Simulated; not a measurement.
# SnSbH5: one structure at several levels

Aim: energy, forces and dipole at a structure displaced at random from a GFN2-xTB minimum, from several density functionals.

Method: single points in def2-TZVPP; program: unnamed code, Gaussian basis.

Core potentials replace the inner electrons past krypton, and spin-orbit coupling is left out. B3LYP uses VWN-RPA correlation.

1 further run of the same task is left out (set aside as unsound or not needed).

## Step 1: The system as given

7 atoms, charge 0, spin multiplicity 1.

Atoms are counted from 1 here; the program's logs count them from 0.

Bond lengths: Sn1–Sb2 2.912 Å, Sn1–H3 1.935 Å, Sn1–H4 1.592 Å, Sn1–H5 1.753 Å, Sb2–H6 1.829 Å, Sb2–H7 1.809 Å. Angles: Sb2–Sn1–H3 99.1°, Sb2–Sn1–H4 123.8°, Sb2–Sn1–H5 119.5°, H3–Sn1–H4 95.0°, H3–Sn1–H5 110.0°, H4–Sn1–H5 105.5°, Sn1–Sb2–H6 94.7°, Sn1–Sb2–H7 89.8°, H6–Sb2–H7 92.9°.

Geometry (Å):

```xyz
7
charge 0, multiplicity 1
Sn   -0.6695   -0.5284   -0.5234
Sb    1.6584    0.0201    1.1371
H    -1.7777   -1.4212    0.7871
H    -0.7393   -1.7086   -1.5898
H    -1.5501    0.8063   -1.2430
H     0.9508    1.5283    1.8918
H     2.4057    0.9440   -0.2273
```

## Step 2: PBE0-D4/def2-TZVPP

File run/in.yaml:

```yaml
crystal:
  periodic: [false, false, false]
  atoms:
    - {symbol: Sn, position_ang: [-0.669500, -0.528400, -0.523400]}
    - {symbol: Sb, position_ang: [1.658400, 0.020100, 1.137100]}
    - {symbol: H, position_ang: [-1.777700, -1.421200, 0.787100]}
    - {symbol: H, position_ang: [-0.739300, -1.708600, -1.589800]}
    - {symbol: H, position_ang: [-1.550100, 0.806300, -1.243000]}
    - {symbol: H, position_ang: [0.950800, 1.528300, 1.891800]}
    - {symbol: H, position_ang: [2.405700, 0.944000, -0.227300]}
basis:
  gaussian: {orbitals: def2-TZVPP}
hamiltonian: {xc: pbe0, dispersion: d4}
output: {forces: true, orbitals: {seedname: orbitals}}
```

The command line of these runs was not kept.

The log in run was not kept; the run's report gives a total energy of -12449.845978 eV.

Run time: 2.1 s. Hardware: 4 threads, shared host; peak memory 0.37 GiB.

## Step 3: wB97M-V/def2-TZVPP

run/in.yaml, as its differences from that of step 2:

```diff
@@ -12,3 +12,3 @@
   gaussian: {orbitals: def2-TZVPP}
-hamiltonian: {xc: pbe0, dispersion: d4}
-output: {forces: true, orbitals: {seedname: orbitals}}
+hamiltonian: {xc: {name: wB97M-V}}
+output: {forces: true}
```

What it wrote (excerpt; [...] marks lines left out):

```text
Functional definition: wB97M-V
  name "wB97M-V"
  cite "Mardirossian & Head-Gordon, J. Chem. Phys. 144, 214110 (2016) doi:10.1063/1.4952647"
  cite "Becke, J. Chem. Phys. 107, 8554 (1997) doi:10.1063/1.475007"
  cite "Vydrov & Van Voorhis, J. Chem. Phys. 133, 244103 (2010) doi:10.1063/1.3521275"
  # Of w^i u^j: cxij and so on, Table III.
[...]
  gx(w, u) = 1 - cx + cx01*u + cx10*w
  gss(w, u) = css00 + css04*u^4 + css10*w + css20*w^2 + css43*w^4*u^3
  gos(w, u) = cos00 + cos10*w + (cos20 + cos21*u)*w^2 + (cos60 + cos61*u)*w^6
[...]
      + integral(e_c_pw_mod_opposite_spin*gos(b97_w_opposite, b97_u_opposite)) + vv10(b, c)
1148 factors; their error is unknown
271 factors; integrals over basis functions are off by at most 1.4e-5 eV
[...]
mean field -12446.48730042 eV, -457.3999717584 hartree, gradient 7.9e-5 eV, S^2 0.000000; 0 other end points of the search recorded, 0 dependent functions left out
[...]
reference -12446.48736438 eV, -457.3999741089 hartree; 25, 25 occupied and 145, 145 virtual orbitals, 1148 factors
Total energy: -12446.48736438 eV, -457.3999741089 hartree
Atom 0 at    -0.669500    -0.528400    -0.523400 Å, force    -1.297123     0.825072     2.989847 eV/Å
Atom 1 at     1.658400     0.020100     1.137100 Å, force    -0.566330     1.560974    -1.075196 eV/Å
Atom 2 at    -1.777700    -1.421200     0.787100 Å, force     0.986779     1.136857    -1.200962 eV/Å
Atom 3 at    -0.739300    -1.708600    -1.589800 Å, force     0.452326    -1.342346    -1.429753 eV/Å
Atom 4 at    -1.550100     0.806300    -1.243000 Å, force     0.443824    -0.401398     0.436222 eV/Å
Atom 5 at     0.950800     1.528300     1.891800 Å, force     0.456090    -1.206197    -0.761281 eV/Å
Atom 6 at     2.405700     0.944000    -0.227300 Å, force    -0.475566    -0.572962     1.041123 eV/Å
Dipole moment:     0.262259     0.004386    -0.031097 e Å
```

It took 6 s on 4 threads, shared host; peak memory 0.48 GiB.

## Step 4: r2SCAN-D4/def2-TZVPP

run/in.yaml, as its differences from that of step 3:

```diff
@@ -12,3 +12,3 @@
   gaussian: {orbitals: def2-TZVPP}
-hamiltonian: {xc: {name: wB97M-V}}
+hamiltonian: {xc: r2scan, dispersion: d4}
 output: {forces: true}
```

What it wrote (excerpt; [...] marks lines left out):

```text
Functional definition: r2SCAN
  name "r2SCAN"
  cite "Furness, Kaplan, Ning, Perdew & Sun, J. Phys. Chem. Lett. 11, 8208 (2020) doi:10.1021/acs.jpclett.0c02405"
  cite "Furness, Kaplan, Ning, Perdew & Sun, J. Phys. Chem. Lett. 11, 9248 (2020) doi:10.1021/acs.jpclett.0c03077"
  parent r2scan
[...]
1066 factors; their error is unknown
[...]
mean field -12454.21907375 eV, -457.6841091873 hartree, gradient 6.4e-5 eV, S^2 0.000000; 0 other end points of the search recorded, 0 dependent functions left out
[...]
reference -12454.21909053 eV, -457.6841098039 hartree; 25, 25 occupied and 145, 145 virtual orbitals, 1066 factors
Total energy: -12454.25055872 eV, -457.6852662387 hartree
Atom 0 at    -0.669500    -0.528400    -0.523400 Å, force    -1.266758     0.848844     2.868896 eV/Å
Atom 1 at     1.658400     0.020100     1.137100 Å, force    -0.368886     1.322402    -0.852301 eV/Å
Atom 2 at    -1.777700    -1.421200     0.787100 Å, force     0.901383     1.063338    -1.112169 eV/Å
Atom 3 at    -0.739300    -1.708600    -1.589800 Å, force     0.420325    -1.416726    -1.481040 eV/Å
Atom 4 at    -1.550100     0.806300    -1.243000 Å, force     0.345058    -0.306071     0.369883 eV/Å
Atom 5 at     0.950800     1.528300     1.891800 Å, force     0.389416    -1.044547    -0.705450 eV/Å
Atom 6 at     2.405700     0.944000    -0.227300 Å, force    -0.420538    -0.467240     0.912179 eV/Å
Dipole moment:     0.250552     0.007465    -0.025905 e Å
```

It took 2.6 s on 4 threads, shared host; peak memory 0.21 GiB.

## Step 5: PBE-D4/def2-TZVPP

run/in.yaml, as its differences from that of step 4:

```diff
@@ -12,3 +12,3 @@
   gaussian: {orbitals: def2-TZVPP}
-hamiltonian: {xc: r2scan, dispersion: d4}
+hamiltonian: {xc: pbe, dispersion: d4}
 output: {forces: true}
```

What it wrote (excerpt; [...] marks lines left out):

```text
Functional definition: PBE
  name "PBE"
  cite "Perdew, Burke & Ernzerhof, Phys. Rev. Lett. 77, 3865 (1996) doi:10.1103/PhysRevLett.77.3865"
  parent pbe
[...]
1066 factors; their error is unknown
[...]
mean field -12449.08884773 eV, -457.4955768586 hartree, gradient 3.8e-5 eV, S^2 0.000000; 0 other end points of the search recorded, 0 dependent functions left out
[...]
reference -12449.08890168 eV, -457.4955788413 hartree; 25, 25 occupied and 145, 145 virtual orbitals, 1066 factors
Total energy: -12449.22914207 eV, -457.5007325807 hartree
Atom 0 at    -0.669500    -0.528400    -0.523400 Å, force    -1.138108     0.926213     2.830085 eV/Å
Atom 1 at     1.658400     0.020100     1.137100 Å, force    -0.259189     1.064770    -0.673620 eV/Å
Atom 2 at    -1.777700    -1.421200     0.787100 Å, force     0.799372     0.958464    -0.984809 eV/Å
Atom 3 at    -0.739300    -1.708600    -1.589800 Å, force     0.383413    -1.553984    -1.589718 eV/Å
Atom 4 at    -1.550100     0.806300    -1.243000 Å, force     0.241946    -0.167974     0.283276 eV/Å
Atom 5 at     0.950800     1.528300     1.891800 Å, force     0.313309    -0.865440    -0.612260 eV/Å
Atom 6 at     2.405700     0.944000    -0.227300 Å, force    -0.340742    -0.362048     0.747046 eV/Å
Dipole moment:     0.254457    -0.000962    -0.010888 e Å
```

It took 1.3 s on 4 threads, shared host; peak memory 0.18 GiB.

## Step 6: LC-wPBE/def2-TZVPP

run/in.yaml, as its differences from that of step 5:

```diff
@@ -12,3 +12,3 @@
   gaussian: {orbitals: def2-TZVPP}
-hamiltonian: {xc: pbe, dispersion: d4}
+hamiltonian: {xc: {name: LC-wPBE}}
 output: {forces: true}
```

What it wrote (excerpt; [...] marks lines left out):

```text
Functional definition: LC-wPBE
  name "LC-wPBE"
  cite "Vydrov & Scuseria, J. Chem. Phys. 125, 234109 (2006) doi:10.1063/1.2409292"
  cite "Heyd & Scuseria, J. Chem. Phys. 120, 7274 (2004) doi:10.1063/1.1668634"
  cite "Ernzerhof & Perdew, J. Chem. Phys. 109, 3313 (1998) doi:10.1063/1.476928"
[... 2 set-up lines as earlier in the session ...]
[...]
1066 factors; their error is unknown
375 factors; integrals over basis functions are off by at most 2.5e-5 eV
[...]
mean field -12451.34129196 eV, -457.5783526574 hartree, gradient 4.2e-5 eV, S^2 0.000000; 0 other end points of the search recorded, 0 dependent functions left out
[...]
reference -12451.34129197 eV, -457.5783526577 hartree; 25, 25 occupied and 145, 145 virtual orbitals, 1066 factors
Total energy: -12451.34129197 eV, -457.5783526577 hartree
Atom 0 at    -0.669500    -0.528400    -0.523400 Å, force    -1.355631     0.773510     3.089129 eV/Å
Atom 1 at     1.658400     0.020100     1.137100 Å, force    -0.703693     1.725688    -1.242503 eV/Å
Atom 2 at    -1.777700    -1.421200     0.787100 Å, force     1.049808     1.208336    -1.281032 eV/Å
Atom 3 at    -0.739300    -1.708600    -1.589800 Å, force     0.490982    -1.284694    -1.392303 eV/Å
Atom 4 at    -1.550100     0.806300    -1.243000 Å, force     0.512867    -0.468437     0.491163 eV/Å
Atom 5 at     0.950800     1.528300     1.891800 Å, force     0.507332    -1.317238    -0.802571 eV/Å
Atom 6 at     2.405700     0.944000    -0.227300 Å, force    -0.501665    -0.637165     1.138117 eV/Å
Dipole moment:     0.246621     0.019842    -0.046596 e Å
```

It took 1.6 s on 4 threads, shared host; peak memory 0.24 GiB.

## Step 7: B3LYP-D4/def2-TZVPP

run/in.yaml, as its differences from that of step 6:

```diff
@@ -12,3 +12,3 @@
   gaussian: {orbitals: def2-TZVPP}
-hamiltonian: {xc: {name: LC-wPBE}}
+hamiltonian: {xc: {name: B3LYP}, dispersion: d4}
 output: {forces: true}
```

The log in run was not kept; the run's report gives a total energy of -12454.309525 eV.

Wall time 2 s (4 threads, shared host); peak memory 0.36 GiB.

## Step 8: Side by side

| method | RMS force component (eV/Å) | dipole (D) |
| --- | --- | --- |
| PBE0-D4 | 1.093 | 1.22 |
| wB97M-V | 1.142 | 1.27 |
| r2SCAN-D4 | 1.070 | 1.21 |
| PBE-D4 | 1.015 | 1.22 |
| LC-wPBE | 1.202 | 1.21 |
| B3LYP-D4 | 1.056 | 1.33 |

Times, from a shared host:

| method | time |
| --- | --- |
| PBE0-D4 | 2.1 s |
| wB97M-V | 6 s |
| r2SCAN-D4 | 2.6 s |
| PBE-D4 | 1.3 s |
| LC-wPBE | 1.6 s |
| B3LYP-D4 | 2 s |

## Step 9: What came out

| quantity | value |
| --- | --- |
| RMS force component | 1.015 to 1.202 eV/Å over the methods |
| HOMO and LUMO, PBE0-D4 | -7.26 and -1.63 eV |

**Reading.** No sound CCSD(T) forces are at hand. Among the functionals the RMS force differs by up to 18 %.
